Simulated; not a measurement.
# C3H4BF: single points with varied inputs

How do the results and run time of C3H4BF respond when the settings are drawn wide?

Program: an electronic-structure code, Gaussian basis. Level of theory: the settings change from run to run. These are calculated values, not measurements.

**1. The molecule**

The geometry comes from an earlier relaxation with PBE0-D4 in a triple-zeta def2 set; it is a stationary point, not always the lowest conformer.

9 atoms, charge 0, spin multiplicity 1.

Atoms are counted from 1 here; the program's logs count them from 0.

Bond lengths: F1–C2 1.316 Å, C2–C3 1.357 Å, C2–B5 1.502 Å, C3–C4 1.506 Å, C3–H6 1.089 Å, C4–B5 1.593 Å, C4–H7 1.090 Å, C4–H8 1.087 Å, B5–H9 1.191 Å. Angles: F1–C2–C3 129.2°, F1–C2–B5 141.8°, C3–C2–B5 81.9°, C2–C3–C4 100.8°, C2–C3–H6 129.7°, C4–C3–H6 128.2°, C3–C4–B5 74.5°, C3–C4–H7 116.3°, C3–C4–H8 114.0°, B5–C4–H7 118.4°, B5–C4–H8 117.9°, H7–C4–H8 111.3°, C2–B5–C4 91.0°, C2–B5–H9 131.6°, C4–B5–H9 131.7°.

**2. B97M-V/STO-3G**

Options: charge -1, multiplicity 2.

in.yaml

```yaml
crystal:
  periodic: [false, false, false]
  atoms:
    - {symbol: F, position_ang: [1.333005, 0.614379, 2.012918]}
    - {symbol: C, position_ang: [0.546065, 0.179319, 1.051886]}
    - {symbol: C, position_ang: [0.840441, -0.079923, -0.247365]}
    - {symbol: C, position_ang: [-0.483359, -0.604034, -0.738107]}
    - {symbol: B, position_ang: [-0.831579, 0.359458, 0.482250]}
    - {symbol: H, position_ang: [1.706851, 0.216385, -0.836420]}
    - {symbol: H, position_ang: [-0.781120, -0.299117, -1.741544]}
    - {symbol: H, position_ang: [-0.616381, -1.673002, -0.595250]}
    - {symbol: H, position_ang: [-1.625321, 1.240337, 0.594532]}
basis:
  gaussian: {orbitals: STO-3G}
total_charge: -1
magnetization: {spin_polarized: true, initial_magnetization: 1}
hamiltonian: {xc: {name: B97M-V}}
output: {forces: true}
```

Command:

```bash
> dft run in.yaml --threads 2 --pin off --events-out ev --progress --plain --max-ram 4352MiB
```

The log of the run, cut to the lines that bear on the results:

```text
Functional definition: B97M-V
  name "B97M-V"
  cite "Mardirossian & Head-Gordon, J. Chem. Phys. 142, 074111 (2015) doi:10.1063/1.4907719"
  cite "Becke, J. Chem. Phys. 107, 8554 (1997) doi:10.1063/1.475007"
  cite "Vydrov & Van Voorhis, J. Chem. Phys. 133, 244103 (2010) doi:10.1063/1.3521275"
  # Of w^i u^j: cxij and so on, Table III.
[...]
  gx(w, u) = cx00 + cx01*u + cx02*u^2 + (cx10 + cx11*u)*w
  gss(w, u) = css00 + css02*u^2 + css10*w + (css32*w^3 + css42*w^4)*u^2
  gos(w, u) = cos00 + cos01*u + cos03*u^3 + cos10*w + cos32*w^3*u^2
[...]
      + integral(e_c_pw_mod_opposite_spin*gos(b97_w_opposite, b97_u_opposite)) + vv10(b, c)
404 factors; integrals over basis functions are off by at most 6.8e-5 eV
[...]
mean field -6476.57248968 eV, -238.0096490171 hartree, gradient 1.4e-5 eV, S^2 0.762658; 3 other end points of the search recorded, 0 dependent functions left out
[...]
reference -6476.57251827 eV, -238.0096500679 hartree; 19, 18 occupied and 10, 11 virtual orbitals, 404 factors
Total energy: -6476.57251827 eV, -238.0096500679 hartree
Atom 0 at     1.333005     0.614379     2.012918 Å, force     2.214450     1.189827     2.701770 eV/Å
Atom 1 at     0.546065     0.179319     1.051886 Å, force    -5.763367     1.668143     0.226142 eV/Å
Atom 2 at     0.840441    -0.079923    -0.247365 Å, force     5.273176    -3.258252    -5.342517 eV/Å
Atom 3 at    -0.483359    -0.604034    -0.738107 Å, force    -0.115553     2.070860    -0.116895 eV/Å
Atom 4 at    -0.831579     0.359458     0.482250 Å, force    -1.361470     0.332616     3.121843 eV/Å
Atom 5 at     1.706851     0.216385    -0.836420 Å, force     0.200159    -0.454581    -0.165046 eV/Å
Atom 6 at    -0.781120    -0.299117    -1.741544 Å, force    -0.119503    -0.172520    -0.400876 eV/Å
Atom 7 at    -0.616381    -1.673002    -0.595250 Å, force    -0.132593    -0.527110    -0.241346 eV/Å
Atom 8 at    -1.625321     1.240337     0.594532 Å, force    -0.195300    -0.848981     0.216925 eV/Å
Dipole moment:     0.443240    -0.025141     0.186326 e Å
```

It took 4.7 s on 2 threads of Arm Neoverse V2, shared host.

Largest force 8.183 eV/Å, ⟨S²⟩ 0.763.

**3. wB97/def2-TZVPD**

Set apart from the defaults: the search for lower states set to off.

Changes to in.yaml since step 2:

```diff
@@ -13,6 +13,5 @@
 basis:
-  gaussian: {orbitals: STO-3G}
-total_charge: -1
-magnetization: {spin_polarized: true, initial_magnetization: 1}
-hamiltonian: {xc: {name: B97M-V}}
+  gaussian: {orbitals: def2-TZVPD}
+hamiltonian: {xc: {name: wB97}}
+scf: {lower_state_search: off}
 output: {forces: true}
```

Launched as before.

The log of the run, cut to the lines that bear on the results:

```text
Functional definition: wB97
  name "wB97"
  cite "Chai & Head-Gordon, J. Chem. Phys. 128, 084106 (2008) doi:10.1063/1.2834918"
  cite "Becke, J. Chem. Phys. 107, 8554 (1997) doi:10.1063/1.475007"
[...]
  # The coefficients of nought are those of the uniform gas.
[...]
      + integral(e_c_pw_opposite_spin*poly(b97_u_opposite, 1, cos1, cos2, cos3, cos4))
[...]
1088 factors; their error is unknown
498 factors; integrals over basis functions are off by at most 4.0e-5 eV
[...]
mean field -6568.86620785 eV, -241.4013806012 hartree, gradient 1.7e-6 eV, S^2 0.000000; 0 other end points of the search recorded, 0 dependent functions left out
[...]
reference -6568.86619364 eV, -241.4013800787 hartree; 18, 18 occupied and 206, 206 virtual orbitals, 1088 factors
Total energy: -6568.86619364 eV, -241.4013800787 hartree
Atom 0 at     1.333005     0.614379     2.012918 Å, force     0.367481     0.216575     0.433029 eV/Å
Atom 1 at     0.546065     0.179319     1.051886 Å, force    -0.246469    -0.301826    -0.419492 eV/Å
Atom 2 at     0.840441    -0.079923    -0.247365 Å, force     0.006540     0.158835     0.112809 eV/Å
Atom 3 at    -0.483359    -0.604034    -0.738107 Å, force    -0.141071    -0.085935    -0.016467 eV/Å
Atom 4 at    -0.831579     0.359458     0.482250 Å, force     0.024209     0.002852    -0.125339 eV/Å
Atom 5 at     1.706851     0.216385    -0.836420 Å, force     0.018911    -0.024634     0.007887 eV/Å
Atom 6 at    -0.781120    -0.299117    -1.741544 Å, force    -0.004868     0.017346    -0.010142 eV/Å
Atom 7 at    -0.616381    -1.673002    -0.595250 Å, force     0.014611    -0.006333     0.007387 eV/Å
Atom 8 at    -1.625321     1.240337     0.594532 Å, force    -0.039345     0.023120     0.010327 eV/Å
Dipole moment:     0.039487    -0.077581    -0.309532 e Å
Checks for a lower state left out: stability, starts, cluster_reference, orbital_swaps, neighbouring_geometries, increment
```

Run time: 6.5 s. Hardware: 2 threads of Arm Neoverse V2, shared host.

Largest force 0.608 eV/Å, dipole 1.54 D.

**4. revPBE0/6-31G***

This run has D3(BJ) dispersion.

Changes to in.yaml since step 3:

```diff
@@ -13,5 +13,3 @@
 basis:
-  gaussian: {orbitals: def2-TZVPD}
-hamiltonian: {xc: {name: wB97}}
-scf: {lower_state_search: off}
-output: {forces: true}
+  gaussian: {orbitals: "6-31G*"}
+hamiltonian: {xc: {name: revPBE0}, dispersion: d3bj}
```

Same command.

The log of the run:

```text
Functional definition: revPBE0
  name "revPBE0"
  cite "Zhang & Yang, Phys. Rev. Lett. 80, 890 (1998) doi:10.1103/PhysRevLett.80.890"
  cite "Adamo & Barone, J. Chem. Phys. 110, 6158 (1999) doi:10.1063/1.478522"
  cite "Perdew, Burke & Ernzerhof, Phys. Rev. Lett. 77, 3865 (1996) doi:10.1103/PhysRevLett.77.3865"
  parameter a = 0.25
  parameter kappa = 1.245
  parameter beta = 0.06672455060314922
  exchange = (1 - a)*pbe_x(kappa = kappa, mu = beta*pi^2/3) + a*exact_x
  correlation = pbe_c(beta = beta)
976 factors; their error is unknown
mean field evaluation 1: about -6561.2487 eV, gradient 3.8e1 eV
mean field evaluation 2: about -6560.6353 eV, gradient 4.0e1 eV
mean field evaluation 4: about -6564.5348 eV, gradient 2.3e0 eV
mean field evaluation 8: about -6564.5452 eV, gradient 3.0e-2 eV
mean field evaluation 16: about -6564.4998 eV, gradient 4.7e-5 eV
mean field -6564.49975288 eV, -241.2409163407 hartree, gradient 4.7e-5 eV, S^2 0.000000; 0 other end points of the search recorded, 0 dependent functions left out
reference -6564.49977171 eV, -241.2409170327 hartree; 18, 18 occupied and 65, 65 virtual orbitals, 976 factors
Total energy: -6564.84810282 eV, -241.2537179646 hartree
```

Wall time 0.9 s (2 threads of Arm Neoverse V2, shared host).

**5. BHLYP/6-31++G****

This run has coordinates scaled by 0.96, a grid of angular degree 11, D4 dispersion, the search for lower states set to full.

in.yaml

```yaml
crystal:
  periodic: [false, false, false]
  atoms:
    - {symbol: F, position_ang: [1.279685, 0.589804, 1.932401]}
    - {symbol: C, position_ang: [0.524222, 0.172146, 1.009810]}
    - {symbol: C, position_ang: [0.806824, -0.076726, -0.237470]}
    - {symbol: C, position_ang: [-0.464025, -0.579873, -0.708583]}
    - {symbol: B, position_ang: [-0.798316, 0.345079, 0.462960]}
    - {symbol: H, position_ang: [1.638577, 0.207730, -0.802963]}
    - {symbol: H, position_ang: [-0.749875, -0.287153, -1.671882]}
    - {symbol: H, position_ang: [-0.591726, -1.606082, -0.571440]}
    - {symbol: H, position_ang: [-1.560309, 1.190724, 0.570750]}
basis:
  gaussian: {orbitals: "6-31++G**", final_grid: {core_spheres: 5, valence_spheres: 4, degree: 11}}
hamiltonian: {xc: {name: BHLYP}, dispersion: d4}
scf: {lower_state_search: full}
```

Launched as before.

The log of the run:

```text
Functional definition: BHLYP
  name "BHLYP"
  cite "Becke, J. Chem. Phys. 98, 1372 (1993) doi:10.1063/1.464304"
  cite "Becke, Phys. Rev. A 38, 3098 (1988) doi:10.1103/PhysRevA.38.3098"
  cite "Lee, Yang & Parr, Phys. Rev. B 37, 785 (1988) doi:10.1103/PhysRevB.37.785"
  parameter a = 0.5
  exchange = (1 - a)*b88_x + a*exact_x
  correlation = lyp_c
1257 factors; their error is unknown
mean field evaluation 1: about -6557.0311 eV, gradient 5.4e1 eV
mean field evaluation 2: about -6558.6217 eV, gradient 4.7e1 eV
mean field evaluation 4: about -6563.9226 eV, gradient 3.0e0 eV
mean field evaluation 8: about -6563.9269 eV, gradient 9.8e-2 eV
mean field evaluation 16: about -6563.9396 eV, gradient 2.1e-4 eV
mean field -6563.93963366 eV, -241.2203323389 hartree, gradient 6.2e-5 eV, S^2 0.000000; 0 other end points of the search recorded, 0 dependent functions left out
reference -6563.93985399 eV, -241.2203404359 hartree; 18, 18 occupied and 101, 101 virtual orbitals, 1257 factors
Total energy: -6564.11309770 eV, -241.2267070248 hartree
```

Run time: 0.8 s. Hardware: 2 threads of Arm Neoverse V2, shared host.

**6. PBE0-DH/x2c-TZVPPall**

Options: coordinates scaled by 0.92.

in.yaml

```yaml
crystal:
  periodic: [false, false, false]
  atoms:
    - {symbol: F, position_ang: [1.226364, 0.565228, 1.851884]}
    - {symbol: C, position_ang: [0.502380, 0.164973, 0.967735]}
    - {symbol: C, position_ang: [0.773206, -0.073529, -0.227575]}
    - {symbol: C, position_ang: [-0.444691, -0.555712, -0.679058]}
    - {symbol: B, position_ang: [-0.765052, 0.330701, 0.443670]}
    - {symbol: H, position_ang: [1.570303, 0.199074, -0.769507]}
    - {symbol: H, position_ang: [-0.718630, -0.275188, -1.602220]}
    - {symbol: H, position_ang: [-0.567071, -1.539161, -0.547630]}
    - {symbol: H, position_ang: [-1.495296, 1.141110, 0.546969]}
basis:
  gaussian: {orbitals: x2c-TZVPPall}
hamiltonian: {xc: {name: PBE0-DH}}
```

Same command.

The log of the run, cut to the lines that bear on the results:

```text
Functional definition: PBE0-DH
  name "PBE0-DH"
  cite "Brémond & Adamo, J. Chem. Phys. 135, 024106 (2011) doi:10.1063/1.3604569"
  cite "Perdew, Burke & Ernzerhof, Phys. Rev. Lett. 77, 3865 (1996) doi:10.1103/PhysRevLett.77.3865"
[...]
1272 factors; integrals over basis functions are off by at most 1.2e-3 eV
[...]
mean field -6561.14931789 eV, -241.1177901256 hartree, gradient 8.5e-6 eV, S^2 0.000000; 0 other end points of the search recorded, 0 dependent functions left out
5 core orbitals not correlated: weight in the atoms' cores, before any rotation towards them, 1.000 or more for the frozen orbitals, at most 0.000 for the correlated occupied ones
reference -6561.14933600 eV, -241.1177907912 hartree; 13, 13 occupied and 193, 193 virtual orbitals, 1272 factors
second order -26.66946290 eV of doubles, -0.00000000 eV of singles
Total energy: -6564.48301886 eV, -241.2403013768 hartree
Relativity: scalar
```

Run time: 4.7 s. Hardware: 2 threads of Arm Neoverse V2, shared host; peak memory 0.48 GiB.

[end of part 1 of 2]
